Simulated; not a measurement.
# CHFGa (sextet): one geometry, many settings, part 2 of 2

Gaussian basis; the settings change from run to run. The steps go on from the part before.

## Step 8: CCSD on ROHF/cc-pVDZ

in.yaml reads:

```yaml
crystal:
  periodic: [false, false, false]
  atoms:
    - {symbol: C, position_ang: [0.000000, -0.853315, 1.664130]}
    - {symbol: Ga, position_ang: [0.000000, 0.280570, 0.099192]}
    - {symbol: F, position_ang: [0.000000, -0.587217, -1.420473]}
    - {symbol: H, position_ang: [0.000000, 1.828378, 0.082706]}
basis:
  gaussian: {orbitals: cc-pVDZ, point_charges: [{charge: 0.50, position_ang: [3.105, -0.008, -0.960]}]}
magnetization: {spin_polarized: false, initial_magnetization: 5}
correlation: {method: ccsd, electrons: outside_noble_gas}
scf: {omitted_lower_state_checks: [cluster_reference]}
```

The run is started by

```
$ dft run in.yaml --threads 1 --pin off --events-out ev --progress --plain --max-ram 2393MiB
```

Log:

```text
Functional definition: HF
  name "HF"
  cite "Fock, Z. Phys. 61, 126 (1930) doi:10.1007/BF01340294"
  parent pbe
  exchange = exact_x
  correlation = 0
these checks for a lower state are left out or cut short: cluster_reference
632 factors; integrals over basis functions are off by at most 7.8e-4 eV
mean field evaluation 1: about -56072.7417 eV, gradient 2.7e1 eV
mean field evaluation 2: about -56072.7876 eV, gradient 2.8e1 eV
mean field evaluation 4: about -56075.5832 eV, gradient 1.4e1 eV
mean field evaluation 8: about -56076.4180 eV, gradient 6.5e-1 eV
mean field evaluation 16: about -56076.4302 eV, gradient 1.8e-6 eV
mean field evaluation 32: about -56073.2831 eV, gradient 1.9e1 eV
mean field evaluation 64: about -56076.4250 eV, gradient 9.6e-1 eV
mean field -56076.43024836 eV, -2060.7708016577 hartree, gradient 1.8e-6 eV, S^2 8.750000; 2 other end points of the search recorded, 0 dependent functions left out
16 core orbitals not correlated, not the lowest: weight in the atoms' cores, before any rotation towards them, 0.950 or more for the frozen orbitals, at most 0.057 for the correlated occupied ones
reference -56076.43024836 eV, -2060.7708016577 hartree; 10, 5 occupied and 34, 39 virtual orbitals, 632 factors
second order -7.89326519 eV of doubles, -0.04822900 eV of singles
cycle   1  -8.13189552 eV  change   -1.9e-1 eV  update   1.0e-1
cycle   2  -8.39217201 eV  change   -2.6e-1 eV  update   4.0e-2
cycle   3  -8.51201746 eV  change   -1.2e-1 eV  update   3.6e-2
cycle   4  -8.53750546 eV  change   -2.5e-2 eV  update   2.0e-2
cycle   5  -8.54125144 eV  change   -3.7e-3 eV  update   1.4e-2
cycle   6  -8.55575256 eV  change   -1.5e-2 eV  update   8.4e-3
cycle   7  -8.56101198 eV  change   -5.3e-3 eV  update   5.2e-3
cycle   8  -8.56231316 eV  change   -1.3e-3 eV  update   2.7e-3
cycle   9  -8.56301270 eV  change   -7.0e-4 eV  update   1.6e-3
cycle  10  -8.56289197 eV  change    1.2e-4 eV  update   9.2e-4
cycle  11  -8.56270888 eV  change    1.8e-4 eV  update   6.2e-4
cycle  12  -8.56327962 eV  change   -5.7e-4 eV  update   3.2e-4
cycle  13  -8.56318817 eV  change    9.1e-5 eV  update   1.8e-4
cycle  14  -8.56331687 eV  change   -1.3e-4 eV  update   1.1e-4
cycle  15  -8.56327208 eV  change    4.5e-5 eV  update   5.1e-5
cycle  16  -8.56327257 eV  change   -4.9e-7 eV  update   2.9e-5
cycle  17  -8.56326033 eV  change    1.2e-5 eV  update   1.4e-5
Total energy: -56084.99350869 eV, -2061.0854956704 hartree
Checks for a lower state left out: cluster_reference
```

Wall time 4.5 s (1 thread of Arm Neoverse V1, shared host).

From the report: correlation -8.5633 eV; T1 0.044; largest double amplitude 0.03.

## Step 9: BCCD on ROHF/6-31G

in.yaml, as its differences from that of step 8:

```diff
@@ -8,5 +8,6 @@
 basis:
-  gaussian: {orbitals: cc-pVDZ, point_charges: [{charge: 0.50, position_ang: [3.105, -0.008, -0.960]}]}
+  gaussian: {orbitals: 6-31G}
 magnetization: {spin_polarized: false, initial_magnetization: 5}
-correlation: {method: ccsd, electrons: outside_noble_gas}
+correlation: {method: bccd, electrons: valence}
+accuracy: high
 scf: {omitted_lower_state_checks: [cluster_reference]}
```

Same command.

Log:

```text
Functional definition: HF
  name "HF"
  cite "Fock, Z. Phys. 61, 126 (1930) doi:10.1007/BF01340294"
  parent pbe
  exchange = exact_x
  correlation = 0
these checks for a lower state are left out or cut short: cluster_reference
937 factors; integrals over basis functions are off by at most 3.9e-9 eV
mean field evaluation 1: about -56062.3234 eV, gradient 2.9e1 eV
mean field evaluation 2: about -56062.4020 eV, gradient 2.9e1 eV
mean field evaluation 4: about -56065.0694 eV, gradient 1.7e1 eV
mean field evaluation 8: about -56066.1459 eV, gradient 7.3e-1 eV
mean field evaluation 16: about -56066.1604 eV, gradient 1.1e-1 eV
mean field evaluation 32: about -56066.1608 eV, gradient 1.4e-5 eV
mean field evaluation 64: about -56066.9093 eV, gradient 1.2e-8 eV
mean field evaluation 96: about -56056.9548 eV, gradient 4.5e1 eV
mean field evaluation 128: about -56066.8721 eV, gradient 5.0e-1 eV
mean field evaluation 160: about -56066.7668 eV, gradient 8.5e-2 eV
mean field evaluation 192: about -56055.2115 eV, gradient 4.5e1 eV
mean field evaluation 224: about -56066.8788 eV, gradient 4.8e-1 eV
mean field evaluation 256: about -56064.2608 eV, gradient 2.0e1 eV
mean field evaluation 288: about -56056.7318 eV, gradient 5.9e1 eV
mean field evaluation 320: about -56066.1608 eV, gradient 8.0e-8 eV
mean field -56066.90934972 eV, -2060.4209150863 hartree, gradient 6.5e-9 eV, S^2 8.750000; 18 other end points of the search recorded, 0 dependent functions left out
11 core orbitals not correlated: weight in the atoms' cores, before any rotation towards them, 1.000 or more for the frozen orbitals, at most 0.000 for the correlated occupied ones
reference -56066.90934972 eV, -2060.4209150863 hartree; 15, 10 occupied and 23, 28 virtual orbitals, 937 factors
second order -9.65226242 eV of doubles, -0.04477979 eV of singles
cycle   1  -9.13750676 eV  change    5.6e-1 eV  update   1.2e-1
cycle   2  -9.53250271 eV  change   -3.9e-1 eV  update   4.9e-2
cycle   3  -9.67711277 eV  change   -1.4e-1 eV  update   4.4e-2
cycle   4  -9.67448177 eV  change    2.6e-3 eV  update   2.7e-2
cycle   5  -9.68578030 eV  change   -1.1e-2 eV  update   2.1e-2
cycle   6  -9.71556674 eV  change   -3.0e-2 eV  update   1.4e-2
cycle   7  -9.71146758 eV  change    4.1e-3 eV  update   1.0e-2
cycle   8  -9.70183724 eV  change    9.6e-3 eV  update   6.2e-3
cycle   9  -9.69794907 eV  change    3.9e-3 eV  update   3.7e-3
cycle  10  -9.69994680 eV  change   -2.0e-3 eV  update   2.0e-3
cycle  11  -9.69910979 eV  change    8.4e-4 eV  update   1.1e-3
cycle  12  -9.69914799 eV  change   -3.8e-5 eV  update   6.6e-4
cycle  13  -9.69925179 eV  change   -1.0e-4 eV  update   4.0e-4
cycle  14  -9.70005069 eV  change   -8.0e-4 eV  update   3.0e-4
cycle  15  -9.69984592 eV  change    2.0e-4 eV  update   2.3e-4
cycle  16  -9.69951394 eV  change    3.3e-4 eV  update   1.4e-4
cycle  17  -9.69954408 eV  change   -3.0e-5 eV  update   8.2e-5
cycle  18  -9.69950386 eV  change    4.0e-5 eV  update   4.9e-5
cycle  19  -9.69950354 eV  change    3.1e-7 eV  update   2.3e-5
cycle  20  -9.69949679 eV  change    6.8e-6 eV  update   1.2e-5
cycle  21  -9.69950715 eV  change   -1.0e-5 eV  update   6.3e-6
cycle  22  -9.69950262 eV  change    4.5e-6 eV  update   3.0e-6
cycle  23  -9.69950208 eV  change    5.4e-7 eV  update   1.6e-6
cycle  24  -9.69950240 eV  change   -3.2e-7 eV  update   8.9e-7
cycle  25  -9.69950254 eV  change   -1.4e-7 eV  update   6.1e-7
cycle  26  -9.69950261 eV  change   -7.1e-8 eV  update   3.8e-7
cycle  27  -9.69950300 eV  change   -3.9e-7 eV  update   2.8e-7
cycle  28  -9.69950287 eV  change    1.3e-7 eV  update   2.0e-7
cycle  29  -9.69950284 eV  change    3.1e-8 eV  update   1.5e-7
cycle  30  -9.69950277 eV  change    6.3e-8 eV  update   1.0e-7
cycle  31  -9.69950265 eV  change    1.3e-7 eV  update   6.8e-8
cycle  32  -9.69950198 eV  change    6.7e-7 eV  update   9.6e-8
cycle  33  -9.69950203 eV  change   -5.0e-8 eV  update   4.6e-8
cycle  34  -9.69950199 eV  change    4.1e-8 eV  update   2.3e-8
cycle  35  -9.69950200 eV  change   -7.4e-9 eV  update   1.3e-8
cycle  36  -9.69950200 eV  change   -6.0e-9 eV  update   5.8e-9
cycle  37  -9.69950200 eV  change   -2.0e-9 eV  update   3.7e-9
cycle  38  -9.69950200 eV  change   -1.0e-9 eV  update   2.7e-9
cycle  39  -9.69950200 eV  change  -1.6e-10 eV  update   2.0e-9
cycle  40  -9.69950201 eV  change  -8.5e-11 eV  update   1.4e-9
cycle  41  -9.69950201 eV  change  -6.5e-10 eV  update  7.6e-10
Total energy: -56076.60885173 eV, -2060.7773652104 hartree
Checks for a lower state left out: cluster_reference
```

It took 15 s on 1 thread of Arm Neoverse V1, shared host.

From the report: correlation -9.6995 eV; largest double amplitude 0.07.

## Step 10: CISD/6-31G*

in.yaml, as its differences from that of step 9:

```diff
@@ -8,6 +8,4 @@
 basis:
-  gaussian: {orbitals: 6-31G}
+  gaussian: {orbitals: "6-31G*"}
 magnetization: {spin_polarized: false, initial_magnetization: 5}
-correlation: {method: bccd, electrons: valence}
-accuracy: high
-scf: {omitted_lower_state_checks: [cluster_reference]}
+correlation: {active_space: {ras: {orbitals: [5, 5, 41], electrons: 15, max_holes: 2, max_particles: 2}, fixed_orbitals: true}}
```

Launched as before.

Log:

```text
Functional definition: HF
  name "HF"
  cite "Fock, Z. Phys. 61, 126 (1930) doi:10.1007/BF01340294"
  parent pbe
  exchange = exact_x
  correlation = 0
611 factors; integrals over basis functions are off by at most 8.0e-4 eV
mean field evaluation 1: about -56064.2884 eV, gradient 2.9e1 eV
mean field evaluation 2: about -56064.3405 eV, gradient 2.9e1 eV
mean field evaluation 4: about -56066.7992 eV, gradient 1.8e1 eV
mean field evaluation 8: about -56067.8489 eV, gradient 9.8e-1 eV
mean field evaluation 16: about -56067.8639 eV, gradient 8.3e-2 eV
mean field evaluation 32: about -56068.7978 eV, gradient 4.0e-6 eV
mean field evaluation 64: about -56067.6076 eV, gradient 4.4e-4 eV
mean field evaluation 96: about -56068.3799 eV, gradient 1.6e-1 eV
mean field evaluation 128: about -56068.2734 eV, gradient 8.6e-2 eV
mean field evaluation 160: about -56067.8682 eV, gradient 6.8e-1 eV
mean field evaluation 192: about -56068.3599 eV, gradient 1.6e-1 eV
mean field evaluation 224: about -56068.7929 eV, gradient 1.7e-1 eV
mean field evaluation 256: about -56068.2728 eV, gradient 1.2e-6 eV
mean field evaluation 288: about -56068.2725 eV, gradient 1.6e-1 eV
mean field evaluation 320: about -56067.8637 eV, gradient 2.4e-3 eV
mean field -56068.79778424 eV, -2060.4903137748 hartree, gradient 1.3e-6 eV, S^2 8.750000; 18 other end points of the search recorded, 0 dependent functions left out
reference -56068.79778424 eV, -2060.4903137748 hartree; 26, 21 occupied and 41, 46 virtual orbitals, 611 factors
state -56075.47083911 eV, -2060.7355440179 hartree
Total energy: -56075.47083911 eV, -2060.7355440179 hartree
```

Wall time 86 s (1 thread of Arm Neoverse V1, shared host); peak memory 0.29 GiB.

From the report: 1,064,189 determinants.

## Step 11: All runs side by side

| level | correlated | functions | energy (eV) | time |
| --- | --- | --- | --- | --- |
| MP2 on UHF/cc-pVDZ | outside noble gas | 60 | -56083.9682 | 11 s |
| MRCISD+Q(relaxed)(5,8)/STO-3G | all | 29 | -55426.2555 | 7.5 s |
| CCSD on ROHF/6-31G* (beside a point charge) | outside noble gas | 67 | -56077.3808 | 22 s |
| CCSD on UHF/cc-pVDZ | outside noble gas | 60 | -56084.6013 | 42 s |
| MRCISD+Q(9,7)/STO-3G | outside noble gas | 29 | -55426.0876 | 4.7 s |
| HF (ROHF)/cc-pVDZ |  | 60 | -56075.9830 | 7 s |
| CCSD on ROHF/cc-pVDZ (beside a point charge) | outside noble gas | 60 | -56084.9935 | 4.5 s |
| BCCD on ROHF/6-31G | valence | 49 | -56076.6089 | 15 s |
| CISD/6-31G* | outside noble gas | 67 | -56075.4708 | 86 s |

## Step 12: Results

What follows sums up all 2 parts.

```
quantity                                                value
    runs                                                    9
quickest  CCSD on ROHF/cc-pVDZ (beside a point charge), 4.5 s
 slowest                                    CISD/6-31G*, 86 s
```

What this shows: Total energies in different bases, with other cores or another treatment of relativity can't be set against each other. «valence» and «outside noble gas» are the program's key words; the logs give how many orbitals each freezes, and for Ga to Kr the 3d shell needn't follow the word's plain sense. CISD/6-31G* took 19 times as long as CCSD on ROHF/cc-pVDZ (beside a point charge); the jobs differ in more than the method.
